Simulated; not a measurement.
# CH₃F₂SSi radical: single points with varied inputs

How do the results and run time of CH₃F₂SSi radical respond when the settings are drawn wide?

Method: the settings change from run to run; program: unnamed code, Gaussian basis.

### 1 The relaxed structure

The geometry comes from an earlier relaxation with PBE0-D4 in a triple-zeta def2 set; it is a stationary point, not always the lowest conformer.

SMILES `C[Si](F)(F)[S]`, 8 atoms, charge 0, spin multiplicity 2.

Atoms are counted from 1 here; the program's logs count them from 0.

Bond lengths: C1–Si2 1.841 Å, C1–H6 1.094 Å, C1–H7 1.091 Å, C1–H8 1.091 Å, Si2–F3 1.588 Å, Si2–F4 1.588 Å, Si2–S5 2.113 Å. Angles: Si2–C1–H6 108.9°, Si2–C1–H7 111.1°, Si2–C1–H8 111.1°, H6–C1–H7 108.4°, H6–C1–H8 108.4°, H7–C1–H8 108.9°, C1–Si2–F3 110.8°, C1–Si2–F4 110.8°, C1–Si2–S5 110.0°, F3–Si2–F4 104.6°, F3–Si2–S5 110.3°, F4–Si2–S5 110.3°.

### 2 r2SCAN/ANO-RCC-VTZP

Options: multiplicity 4, density fitting with cc-pVTZ-jkfit, finite nuclei, D3(BJ) with three-body dispersion, relativity set to scalar, high accuracy.

File in.yaml:

```yaml
crystal:
  periodic: [false, false, false]
  atoms:
    - {symbol: C, position_ang: [-0.809840, -0.285894, 0.511221]}
    - {symbol: Si, position_ang: [0.703905, 0.141337, -0.445282]}
    - {symbol: F, position_ang: [1.990895, -0.514901, 0.214071]}
    - {symbol: F, position_ang: [0.641984, -0.479797, -1.905447]}
    - {symbol: S, position_ang: [0.923261, 2.240188, -0.550251]}
    - {symbol: H, position_ang: [-0.905560, -1.374654, 0.554106]}
    - {symbol: H, position_ang: [-0.749488, 0.095877, 1.531786]}
    - {symbol: H, position_ang: [-1.703057, 0.120744, 0.033996]}
basis:
  gaussian: {orbitals: ANO-RCC-VTZP, fitting: {mean_field: cc-pVTZ-jkfit}, nuclear_model: gaussian}
magnetization: {spin_polarized: true, initial_magnetization: 3}
hamiltonian: {xc: {name: r2SCAN}, dispersion: d3bjatm, pseudopotentials: {relativity: scalar}}
accuracy: high
```

On the command line:

```
$ dft run in.yaml --threads 2 --pin off --events-out ev --progress --plain --max-ram 22528MiB --backend cpu
```

Standard output:

```text
Functional definition: r2SCAN
  name "r2SCAN"
  cite "Furness, Kaplan, Ning, Perdew & Sun, J. Phys. Chem. Lett. 11, 8208 (2020) doi:10.1021/acs.jpclett.0c02405"
  cite "Furness, Kaplan, Ning, Perdew & Sun, J. Phys. Chem. Lett. 11, 9248 (2020) doi:10.1021/acs.jpclett.0c03077"
  parent r2scan
  parameter k0 = 0.174
  parameter k1 = 0.065
  parameter a1 = 4.9479
  exchange = r2scan_x(k0 = k0, k1 = k1, a1 = a1)
  correlation = r2scan_c
569 factors; integrals over basis functions are off by at most 4.2e-1 eV
mean field evaluation 1: about -25266.9832 eV, gradient 5.5e1 eV
mean field evaluation 2: about -25185.2295 eV, gradient 1.2e2 eV
mean field evaluation 4: about -25261.1687 eV, gradient 4.7e1 eV
mean field evaluation 8: about -25280.9285 eV, gradient 4.5e-1 eV
mean field evaluation 16: about -25280.9360 eV, gradient 9.8e-3 eV
mean field evaluation 32: about -25280.9360 eV, gradient 1.3e-6 eV
mean field evaluation 64: about -25279.9122 eV, gradient 7.2e0 eV
mean field -25280.93600847 eV, -929.0572622775 hartree, gradient 3.6e-8 eV, S^2 3.756103; 10 other end points of the search recorded, 0 dependent functions left out
reference -25280.93602877 eV, -929.0572630233 hartree; 30, 27 occupied and 170, 173 virtual orbitals, 569 factors
Total energy: -25280.98406284 eV, -929.0590282430 hartree
Relativity: scalar
```

It took 79 s on 2 threads of AMD EPYC 7R13, shared host; peak memory 0.85 GiB.

⟨S²⟩ 3.756.

### 3 B3LYP/def2-SVPD

Set apart from the defaults: charge -1, multiplicity 1, high accuracy.

Edit in.yaml of step 2 so:

```diff
@@ -12,5 +12,6 @@
 basis:
-  gaussian: {orbitals: ANO-RCC-VTZP, fitting: {mean_field: cc-pVTZ-jkfit}, nuclear_model: gaussian}
-magnetization: {spin_polarized: true, initial_magnetization: 3}
-hamiltonian: {xc: {name: r2SCAN}, dispersion: d3bjatm, pseudopotentials: {relativity: scalar}}
+  gaussian: {orbitals: def2-SVPD}
+total_charge: -1
+hamiltonian: {xc: {name: B3LYP}}
 accuracy: high
+output: {forces: true}
```

Same command.

Standard output, cut to the lines that bear on the results:

```text
Functional definition: B3LYP
  name "B3LYP"
  cite "Stephens, Devlin, Chabalowski & Frisch, J. Phys. Chem. 98, 11623 (1994) doi:10.1021/j100096a001"
  cite "Becke, Phys. Rev. A 38, 3098 (1988) doi:10.1103/PhysRevA.38.3098"
  cite "Lee, Yang & Parr, Phys. Rev. B 37, 785 (1988) doi:10.1103/PhysRevB.37.785"
  cite "Vosko, Wilk & Nusair, Can. J. Phys. 58, 1200 (1980) doi:10.1139/p80-159"
[...]
2718 factors; integrals over basis functions are off by at most 4.0e-9 eV
[...]
mean field -25229.86865222 eV, -927.1805715500 hartree, gradient 1.9e-8 eV, S^2 0.000000; 0 other end points of the search recorded, 0 dependent functions left out
[...]
reference -25229.86869123 eV, -927.1805729835 hartree; 29, 29 occupied and 112, 112 virtual orbitals, 2718 factors
Total energy: -25229.86869123 eV, -927.1805729835 hartree
Atom 0 at    -0.809840    -0.285894     0.511221 Å, force    -0.190903    -1.015678     0.104710 eV/Å
Atom 1 at     0.703905     0.141337    -0.445282 Å, force    -0.904946     5.347223     0.664439 eV/Å
Atom 2 at     1.990895    -0.514901     0.214071 Å, force     1.709723    -1.671463     1.024620 eV/Å
Atom 3 at     0.641984    -0.479797    -1.905447 Å, force    -0.229146    -1.621341    -2.021492 eV/Å
Atom 4 at     0.923261     2.240188    -0.550251 Å, force    -0.063934    -0.898574     0.025986 eV/Å
Atom 5 at    -0.905560    -1.374654     0.554106 Å, force    -0.295788    -0.446494     0.180855 eV/Å
Atom 6 at    -0.749488     0.095877     1.531786 Å, force     0.085683     0.150600     0.164703 eV/Å
Atom 7 at    -1.703057     0.120744     0.033996 Å, force    -0.110689     0.155728    -0.143821 eV/Å
Dipole moment:    -0.418618    -1.119326     0.247965 e Å
```

Wall time 11 s (2 threads of AMD EPYC 7R13, shared host); peak memory 0.7 GiB.

Largest force 5.464 eV/Å.

### 4 PBE/def2-mTZVP

Options: a grid of angular degree 47, D3(BJ) with three-body dispersion.

Edit in.yaml of step 3 so:

```diff
@@ -12,6 +12,5 @@
 basis:
-  gaussian: {orbitals: def2-SVPD}
-total_charge: -1
-hamiltonian: {xc: {name: B3LYP}}
-accuracy: high
+  gaussian: {orbitals: def2-mTZVP, final_grid: {core_spheres: 20, valence_spheres: 16, degree: 47}}
+magnetization: {spin_polarized: true, initial_magnetization: 1}
+hamiltonian: {xc: {name: PBE}, dispersion: d3bjatm}
 output: {forces: true}
```

The command is unchanged.

Standard output, cut to the lines that bear on the results:

```text
Functional definition: PBE
  name "PBE"
  cite "Perdew, Burke & Ernzerhof, Phys. Rev. Lett. 77, 3865 (1996) doi:10.1103/PhysRevLett.77.3865"
  parent pbe
[...]
1042 factors; their error is unknown
[...]
mean field -25223.65549266 eV, -926.9522421475 hartree, gradient 5.0e-6 eV, S^2 0.752407; 4 other end points of the search recorded, 0 dependent functions left out
[...]
reference -25223.65553088 eV, -926.9522435521 hartree; 29, 28 occupied and 81, 82 virtual orbitals, 1042 factors
Total energy: -25223.83110424 eV, -926.9586957542 hartree
Atom 0 at    -0.809840    -0.285894     0.511221 Å, force    -0.044600     0.058218     0.029360 eV/Å
Atom 1 at     0.703905     0.141337    -0.445282 Å, force    -0.415007     0.603994     0.274290 eV/Å
Atom 2 at     1.990895    -0.514901     0.214071 Å, force     0.838871    -0.451996     0.463055 eV/Å
Atom 3 at     0.641984    -0.479797    -1.905447 Å, force    -0.071066    -0.428482    -0.966419 eV/Å
Atom 4 at     0.923261     2.240188    -0.550251 Å, force     0.003636     0.344962     0.003427 eV/Å
Atom 5 at    -0.905560    -1.374654     0.554106 Å, force    -0.047616    -0.235922     0.026365 eV/Å
Atom 6 at    -0.749488     0.095877     1.531786 Å, force    -0.041604     0.052249     0.227185 eV/Å
Atom 7 at    -1.703057     0.120744     0.033996 Å, force    -0.222613     0.056977    -0.057263 eV/Å
Dipole moment:    -0.387445    -0.040749     0.245919 e Å
```

Wall time 15 s (2 threads of AMD EPYC 7R13, shared host); peak memory 0.33 GiB.

Largest force 1.060 eV/Å, dipole 2.21 D, ⟨S²⟩ 0.752.

### 5 revPBE/def2-mTZVP

Options: a point charge of 0.50 e beside it, D4 dispersion.

Edit in.yaml of step 4 so:

```diff
@@ -12,5 +12,4 @@
 basis:
-  gaussian: {orbitals: def2-mTZVP, final_grid: {core_spheres: 20, valence_spheres: 16, degree: 47}}
+  gaussian: {orbitals: def2-mTZVP, point_charges: [{charge: 0.50, position_ang: [6.254, 0.753, 0.768]}]}
 magnetization: {spin_polarized: true, initial_magnetization: 1}
-hamiltonian: {xc: {name: PBE}, dispersion: d3bjatm}
-output: {forces: true}
+hamiltonian: {xc: {name: revPBE}, dispersion: d4}
```

Launched as before.

Standard output:

```text
Functional definition: revPBE
  name "revPBE"
  cite "Zhang & Yang, Phys. Rev. Lett. 80, 890 (1998) doi:10.1103/PhysRevLett.80.890"
  cite "Perdew, Burke & Ernzerhof, Phys. Rev. Lett. 77, 3865 (1996) doi:10.1103/PhysRevLett.77.3865"
  parameter kappa = 1.245
  parameter beta = 0.06672455060314922
  exchange = pbe_x(kappa = kappa, mu = beta*pi^2/3)
  correlation = pbe_c(beta = beta)
1042 factors; their error is unknown
mean field evaluation 1: about -25223.0152 eV, gradient 5.2e1 eV
mean field evaluation 2: about -25195.3187 eV, gradient 8.8e1 eV
mean field evaluation 4: about -25233.0236 eV, gradient 5.4e0 eV
mean field evaluation 8: about -25233.1858 eV, gradient 2.0e-1 eV
mean field evaluation 16: about -25233.1597 eV, gradient 4.2e-2 eV
mean field evaluation 32: about -25233.1597 eV, gradient 2.5e-5 eV
mean field -25233.15974224 eV, -927.3015168773 hartree, gradient 4.3e-6 eV, S^2 0.752612; 4 other end points of the search recorded, 0 dependent functions left out
reference -25233.15979067 eV, -927.3015186572 hartree; 29, 28 occupied and 81, 82 virtual orbitals, 1042 factors
Total energy: -25233.71646031 eV, -927.3219758891 hartree
```

Run time: 9 s. Hardware: 2 threads of AMD EPYC 7R13, shared host; peak memory 0.29 GiB.

⟨S²⟩ 0.753.

### 6 MP2/def2-mTZVPP

This run has a grid of angular degree 47, finite nuclei, correlated electrons set to all, the search for lower states set to full.

Edit in.yaml of step 5 so:

```diff
@@ -12,4 +12,7 @@
 basis:
-  gaussian: {orbitals: def2-mTZVP, point_charges: [{charge: 0.50, position_ang: [6.254, 0.753, 0.768]}]}
+  gaussian: {orbitals: def2-mTZVPP, final_grid: {core_spheres: 20, valence_spheres: 16, degree: 47}, nuclear_model: gaussian}
 magnetization: {spin_polarized: true, initial_magnetization: 1}
-hamiltonian: {xc: {name: revPBE}, dispersion: d4}
+hamiltonian: {xc: {name: HF}}
+correlation: {method: mp2, electrons: all}
+scf: {lower_state_search: full}
+output: {forces: true}
```

The command is unchanged.

Standard output, cut to the lines that bear on the results:

```text
Functional definition: HF
  name "HF"
  cite "Fock, Z. Phys. 61, 126 (1930) doi:10.1007/BF01340294"
  parent pbe
[...]
1228 factors; integrals over basis functions are off by at most 1.4e-3 eV
[...]
mean field -25176.94017615 eV, -925.2354859306 hartree, gradient 3.6e-6 eV, S^2 0.760260; 8 other end points of the search recorded, 0 dependent functions left out
reference -25176.94017615 eV, -925.2354859306 hartree; 29, 28 occupied and 107, 108 virtual orbitals, 1228 factors
second order -24.68810560 eV of doubles, -0.00000000 eV of singles
[...]
Total energy: -25201.62828175 eV, -926.1427570772 hartree
Atom 0 at    -0.809840    -0.285894     0.511221 Å, force    -0.144019    -0.083043     0.090323 eV/Å
Atom 1 at     0.703905     0.141337    -0.445282 Å, force    -0.322710    -0.042763     0.204890 eV/Å
Atom 2 at     1.990895    -0.514901     0.214071 Å, force     0.302695    -0.130341     0.153179 eV/Å
Atom 3 at     0.641984    -0.479797    -1.905447 Å, force    -0.012691    -0.122291    -0.342051 eV/Å
Atom 4 at     0.923261     2.240188    -0.550251 Å, force     0.051205     0.315840    -0.027332 eV/Å
Atom 5 at    -0.905560    -1.374654     0.554106 Å, force     0.009329     0.144292    -0.003584 eV/Å
Atom 6 at    -0.749488     0.095877     1.531786 Å, force     0.005631    -0.039481    -0.120060 eV/Å
Atom 7 at    -1.703057     0.120744     0.033996 Å, force     0.110560    -0.042213     0.044634 eV/Å
Dipole moment:    -0.360672     0.003888     0.229615 e Å
```

It took 34 s on 2 threads of AMD EPYC 7R13, shared host; peak memory 0.81 GiB.

Largest force 0.385 eV/Å, dipole 2.05 D, ⟨S²⟩ 0.760.

[end of part 1 of 2]
